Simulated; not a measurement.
# C3H10BN: a spread of methods and bases, part 2 of 2

Gaussian basis; the settings change from run to run. The steps go on from the part before.

### Step 7. CCSDT/STO-3G

Set apart from the defaults: atoms shaken by 0.08 Å.

File in.yaml:

```yaml
crystal:
  periodic: [false, false, false]
  atoms:
    - {symbol: C, position_ang: [-1.936966, 0.523545, -0.732148]}
    - {symbol: B, position_ang: [-0.727237, -0.476750, -0.656858]}
    - {symbol: N, position_ang: [0.404175, -0.123329, 0.138244]}
    - {symbol: C, position_ang: [1.544383, -1.205461, 0.288314]}
    - {symbol: C, position_ang: [0.575993, 0.951974, 0.936814]}
    - {symbol: H, position_ang: [-2.165705, 0.685019, -1.879072]}
    - {symbol: H, position_ang: [-2.862577, -0.016879, -0.464952]}
    - {symbol: H, position_ang: [-2.001396, 1.350448, -0.364690]}
    - {symbol: H, position_ang: [-0.580053, -1.471140, -1.179418]}
    - {symbol: H, position_ang: [1.410385, -1.996662, -0.375712]}
    - {symbol: H, position_ang: [1.752561, -1.363817, 1.162187]}
    - {symbol: H, position_ang: [2.516734, -0.682925, -0.262316]}
    - {symbol: H, position_ang: [-0.385921, 1.674200, 0.713082]}
    - {symbol: H, position_ang: [0.673124, 0.747828, 1.954868]}
    - {symbol: H, position_ang: [1.623287, 1.798704, 0.625281]}
basis:
  gaussian: {orbitals: STO-3G}
hamiltonian: {xc: {name: HF}}
correlation: {method: ccsdt}
```

Launch:

```bash
$ dft run in.yaml --threads 2 --pin off --events-out ev --progress --plain --max-ram 32768MiB --backend cpu
```

The log of the run, cut to the lines that bear on the results:

```text
Functional definition: HF
  name "HF"
  cite "Fock, Z. Phys. 61, 126 (1930) doi:10.1007/BF01340294"
  parent pbe
[...]
730 factors; integrals over basis functions are off by at most 4.7e-8 eV
[...]
mean field -5333.76336570 eV, -196.0121883347 hartree, gradient 1.0e-6 eV, S^2 0.000000; 0 other end points of the search recorded, 0 dependent functions left out
5 core orbitals not correlated: weight in the atoms' cores, before any rotation towards them, 1.000 or more for the frozen orbitals, at most 0.000 for the correlated occupied ones
reference -5333.76336570 eV, -196.0121883347 hartree; 15, 15 occupied and 15, 15 virtual orbitals, 730 factors
second order -7.08437808 eV of doubles, -0.00000000 eV of singles
cycle   1  -8.47045314 eV  change    -1.4e0 eV  update   1.1e-1
[...]
cycle  14  -9.45908735 eV  change   -2.0e-6 eV  update   3.9e-7
Total energy: -5343.22245305 eV, -196.3598033833 hartree
```

Wall time 10 s (2 threads, shared host).

T1 0.014.

### Step 8. wB97M-V/def2-TZVPD

Set apart from the defaults: charge +1, multiplicity 2, atoms shaken by 0.08 Å.

File in.yaml:

```yaml
crystal:
  periodic: [false, false, false]
  atoms:
    - {symbol: C, position_ang: [-2.095056, 0.382623, -0.860303]}
    - {symbol: B, position_ang: [-0.573102, -0.678695, -0.651505]}
    - {symbol: N, position_ang: [0.347666, -0.275908, 0.247558]}
    - {symbol: C, position_ang: [1.618544, -1.088932, 0.307242]}
    - {symbol: C, position_ang: [0.488895, 1.085040, 0.973138]}
    - {symbol: H, position_ang: [-2.045543, 0.539612, -1.920488]}
    - {symbol: H, position_ang: [-2.858040, -0.087275, -0.543115]}
    - {symbol: H, position_ang: [-1.979944, 1.370948, -0.196304]}
    - {symbol: H, position_ang: [-0.670833, -1.522336, -1.258272]}
    - {symbol: H, position_ang: [1.265105, -1.865624, -0.492645]}
    - {symbol: H, position_ang: [1.727409, -1.519221, 1.261582]}
    - {symbol: H, position_ang: [2.468700, -0.543459, -0.151432]}
    - {symbol: H, position_ang: [-0.284771, 1.628278, 0.745472]}
    - {symbol: H, position_ang: [0.719849, 0.830020, 1.976327]}
    - {symbol: H, position_ang: [1.456342, 1.518364, 0.774702]}
basis:
  gaussian: {orbitals: def2-TZVPD}
total_charge: 1
magnetization: {spin_polarized: true, initial_magnetization: 1}
hamiltonian: {xc: {name: wB97M-V}}
output: {forces: true}
```

The command is unchanged.

The log of the run:

```text
Functional definition: wB97M-V
  name "wB97M-V"
  cite "Mardirossian & Head-Gordon, J. Chem. Phys. 144, 214110 (2016) doi:10.1063/1.4952647"
  cite "Becke, J. Chem. Phys. 107, 8554 (1997) doi:10.1063/1.475007"
  cite "Vydrov & Van Voorhis, J. Chem. Phys. 133, 244103 (2010) doi:10.1063/1.3521275"
  # Of w^i u^j: cxij and so on, Table III.
  parameter omega = 0.3/bohr
  parameter cx = 0.15
  parameter cx01 = 1.007
  parameter cx10 = 0.259
  parameter css00 = 0.443
  parameter css04 = -1.437
  parameter css10 = -4.535
  parameter css20 = -3.390
  parameter css43 = 4.278
  parameter cos00 = 1.000
  parameter cos10 = 1.358
  parameter cos20 = 2.924
  parameter cos21 = -8.812
  parameter cos60 = -1.390
  parameter cos61 = 9.142
  parameter b = 6.0
  parameter c = 0.01
  gx(w, u) = 1 - cx + cx01*u + cx10*w
  gss(w, u) = css00 + css04*u^4 + css10*w + css20*w^2 + css43*w^4*u^3
  gos(w, u) = cos00 + cos10*w + (cos20 + cos21*u)*w^2 + (cos60 + cos61*u)*w^6
  exchange = spin_sum(e_x_unif_sr(omega)*gx(b97_w, b97_u_x)) + cx*exact_x_sr(omega) + exact_x_lr(omega)
  correlation = spin_sum(e_c_pw_mod_same_spin*gss(b97_w, b97_u_same))
      + integral(e_c_pw_mod_opposite_spin*gos(b97_w_opposite, b97_u_opposite)) + vv10(b, c)
1376 factors; their error is unknown
595 factors; integrals over basis functions are off by at most 3.3e-6 eV
mean field evaluation 1: about -5418.2428 eV, gradient 4.8e1 eV
mean field evaluation 2: about -5417.9661 eV, gradient 5.0e1 eV
mean field evaluation 4: about -5428.2268 eV, gradient 2.0e0 eV
mean field evaluation 8: about -5428.2691 eV, gradient 1.2e-1 eV
mean field evaluation 16: about -5428.2314 eV, gradient 7.0e-3 eV
mean field evaluation 32: about -5428.2315 eV, gradient 1.4e-5 eV
mean field -5428.23146666 eV, -199.4838270122 hartree, gradient 1.6e-6 eV, S^2 0.753318; 2 other end points of the search recorded, 0 dependent functions left out
the calculation of the forces begins
reference -5428.23152597 eV, -199.4838291919 hartree; 20, 19 occupied and 255, 256 virtual orbitals, 1376 factors
Total energy: -5428.23152597 eV, -199.4838291919 hartree
Atom 0 at    -2.095056     0.382623    -0.860303 Å, force     4.490373     6.119688    -0.216905 eV/Å
Atom 1 at    -0.573102    -0.678695    -0.651505 Å, force     1.480118     4.358225     4.099553 eV/Å
Atom 2 at     0.347666    -0.275908     0.247558 Å, force     0.835774     2.708889     0.210484 eV/Å
Atom 3 at     1.618544    -1.088932     0.307242 Å, force    -2.265029    -1.094710    -3.904472 eV/Å
Atom 4 at     0.488895     1.085040     0.973138 Å, force     4.370323    -5.045001     0.028660 eV/Å
Atom 5 at    -2.045543     0.539612    -1.920488 Å, force     0.366072    -0.141202    -0.597272 eV/Å
Atom 6 at    -2.858040    -0.087275    -0.543115 Å, force    -5.373525    -4.060475     2.161917 eV/Å
Atom 7 at    -1.979944     1.370948    -0.196304 Å, force     0.368525    -2.365787    -1.512400 eV/Å
Atom 8 at    -0.670833    -1.522336    -1.258272 Å, force    -1.040359    -3.870824    -3.305667 eV/Å
Atom 9 at     1.265105    -1.865624    -0.492645 Å, force     1.784072     0.451316     1.726574 eV/Å
Atom 10 at     1.727409    -1.519221     1.261582 Å, force     0.450320    -0.390726     1.060896 eV/Å
Atom 11 at     2.468700    -0.543459    -0.151432 Å, force    -0.563336    -0.155496     0.700158 eV/Å
Atom 12 at    -0.284771     1.628278     0.745472 Å, force    -3.954765     3.253938    -0.592666 eV/Å
Atom 13 at     0.719849     0.830020     1.976327 Å, force    -1.067685    -0.153169     1.425720 eV/Å
Atom 14 at     1.456342     1.518364     0.774702 Å, force     0.119124     0.385334    -1.284580 eV/Å
Dipole moment:    -0.409110     0.120274    -0.259633 e Å
```

Wall time 2.4 min (2 threads, shared host); peak memory 1.8 GiB.

Largest force 7.593 eV/Å, ⟨S²⟩ 0.753.

### Step 9. SVWN5/6-31G

This run has unrestricted orbitals, the search for lower states set to off.

File in.yaml:

```yaml
crystal:
  periodic: [false, false, false]
  atoms:
    - {symbol: C, position_ang: [-1.962712, 0.400356, -0.812386]}
    - {symbol: B, position_ang: [-0.685392, -0.497951, -0.651723]}
    - {symbol: N, position_ang: [0.432197, -0.191258, 0.124389]}
    - {symbol: C, position_ang: [1.571255, -1.075373, 0.218469]}
    - {symbol: C, position_ang: [0.603220, 1.005570, 0.913012]}
    - {symbol: H, position_ang: [-2.121290, 0.623332, -1.873577]}
    - {symbol: H, position_ang: [-2.848639, -0.165020, -0.501596]}
    - {symbol: H, position_ang: [-1.967543, 1.347983, -0.270322]}
    - {symbol: H, position_ang: [-0.639170, -1.548829, -1.236957]}
    - {symbol: H, position_ang: [1.401439, -1.962750, -0.388587]}
    - {symbol: H, position_ang: [1.742823, -1.385456, 1.256511]}
    - {symbol: H, position_ang: [2.484076, -0.577906, -0.131379]}
    - {symbol: H, position_ang: [-0.265443, 1.653852, 0.826963]}
    - {symbol: H, position_ang: [0.746296, 0.757243, 1.971511]}
    - {symbol: H, position_ang: [1.487083, 1.565506, 0.584672]}
basis:
  gaussian: {orbitals: 6-31G}
magnetization: {spin_polarized: true, initial_magnetization: 0}
hamiltonian: {xc: {name: SVWN5}}
scf: {lower_state_search: off}
```

Same command.

The log of the run, cut to the lines that bear on the results:

```text
Functional definition: SVWN5
  name "SVWN5"
  cite "Dirac, Proc. Camb. Phil. Soc. 26, 376 (1930) doi:10.1017/S0305004100016108"
  cite "Slater, Phys. Rev. 81, 385 (1951) doi:10.1103/PhysRev.81.385"
  cite "Vosko, Wilk & Nusair, Can. J. Phys. 58, 1200 (1980) doi:10.1139/p80-159"
[...]
959 factors; integrals over basis functions are off by at most 2.1e-4 eV
[...]
mean field -5388.78907858 eV, -198.0343459854 hartree, gradient 6.5e-6 eV, S^2 0.000000; 0 other end points of the search recorded, 0 dependent functions left out
reference -5388.78910235 eV, -198.0343468588 hartree; 20, 20 occupied and 45, 45 virtual orbitals, 959 factors
Total energy: -5388.78910235 eV, -198.0343468588 hartree
Checks for a lower state left out: stability, starts, cluster_reference, orbital_swaps, neighbouring_geometries, increment
```

Wall time 1.1 s (2 threads, shared host).

⟨S²⟩ 0.000.

### Step 10. B3LYP5/cc-pVTZ

Set apart from the defaults: charge +1, multiplicity 2, restricted open-shell orbitals, atoms shaken by 0.08 Å, density fitting with cc-pVTZ-jkfit, high accuracy.

File in.yaml:

```yaml
crystal:
  periodic: [false, false, false]
  atoms:
    - {symbol: C, position_ang: [-2.121399, 0.379485, -0.608709]}
    - {symbol: B, position_ang: [-0.692945, -0.619674, -0.568250]}
    - {symbol: N, position_ang: [0.478517, -0.111980, 0.110396]}
    - {symbol: C, position_ang: [1.528408, -1.109733, 0.137359]}
    - {symbol: C, position_ang: [0.512963, 0.939630, 0.875124]}
    - {symbol: H, position_ang: [-2.105723, 0.512223, -1.950814]}
    - {symbol: H, position_ang: [-3.032131, -0.152648, -0.397062]}
    - {symbol: H, position_ang: [-1.990069, 1.421676, -0.248007]}
    - {symbol: H, position_ang: [-0.751762, -1.460394, -1.333226]}
    - {symbol: H, position_ang: [1.274505, -1.949263, -0.532033]}
    - {symbol: H, position_ang: [1.666052, -1.246550, 1.225855]}
    - {symbol: H, position_ang: [2.501787, -0.535569, -0.077519]}
    - {symbol: H, position_ang: [-0.323918, 1.631710, 0.880641]}
    - {symbol: H, position_ang: [0.735062, 0.826176, 1.990406]}
    - {symbol: H, position_ang: [1.599554, 1.584765, 0.677131]}
basis:
  gaussian: {orbitals: cc-pVTZ, fitting: {mean_field: cc-pVTZ-jkfit}}
total_charge: 1
magnetization: {spin_polarized: false, initial_magnetization: 1}
hamiltonian: {xc: {name: B3LYP5}}
accuracy: high
```

Same command.

The log of the run, cut to the lines that bear on the results:

```text
Functional definition: B3LYP5
  name "B3LYP5"
  cite "Stephens, Devlin, Chabalowski & Frisch, J. Phys. Chem. 98, 11623 (1994) doi:10.1021/j100096a001"
  cite "Becke, Phys. Rev. A 38, 3098 (1988) doi:10.1103/PhysRevA.38.3098"
  cite "Lee, Yang & Parr, Phys. Rev. B 37, 785 (1988) doi:10.1103/PhysRevB.37.785"
  cite "Vosko, Wilk & Nusair, Can. J. Phys. 58, 1200 (1980) doi:10.1139/p80-159"
[...]
695 factors; integrals over basis functions are off by at most 7.3e-1 eV
[...]
mean field -5428.73755994 eV, -199.5024255973 hartree, gradient 3.5e-8 eV, S^2 0.750000; 2 other end points of the search recorded, 0 dependent functions left out
reference -5428.73760897 eV, -199.5024273990 hartree; 20, 19 occupied and 270, 271 virtual orbitals, 695 factors
Total energy: -5428.73760897 eV, -199.5024273990 hartree
```

Run time: 24 s. Hardware: 2 threads, shared host; peak memory 0.81 GiB.

### Step 11. The runs in one table

```
               level  charge  multiplicity              geometry  functions  energy (eV)     time
r2SCANh/ANO-RCC-VTZP       0             1               relaxed        290    -5442.382     18 s
  rPW86-PBE/def2-SVP       0             3               relaxed        120    -5444.629     30 s
        wB97X/6-31G*       0             1  shaken, point charge         95    -5430.704    6.5 s
   B2PLYP/cc-pVTZ-DK      -1             2  shaken, point charge        290    -5439.608    2 min
         PBE/cc-pVTZ      -1             2                shaken        290    -5427.775     89 s
        CCSDT/STO-3G       0             1                shaken         35    -5343.222     10 s
  wB97M-V/def2-TZVPD       1             2                shaken        275    -5428.232  2.4 min
         SVWN5/6-31G       0             1               relaxed         65    -5388.789    1.1 s
      B3LYP5/cc-pVTZ       1             2                shaken        290    -5428.738     24 s
```

### Step 12. What came out

The summary covers parts 1 to 2.

```
                                         quantity                        value
                                             runs                            9
                                         quickest           SVWN5/6-31G, 1.1 s
                                          slowest  wB97M-V/def2-TZVPD, 2.4 min
spread of total energies, same state and geometry                      53.6 eV
```

What this shows: wB97M-V/def2-TZVPD took 138 times as long as SVWN5/6-31G. The jobs differ in tasks and options as well as level. The totals spread over 54 eV; they can't be compared across methods or bases.
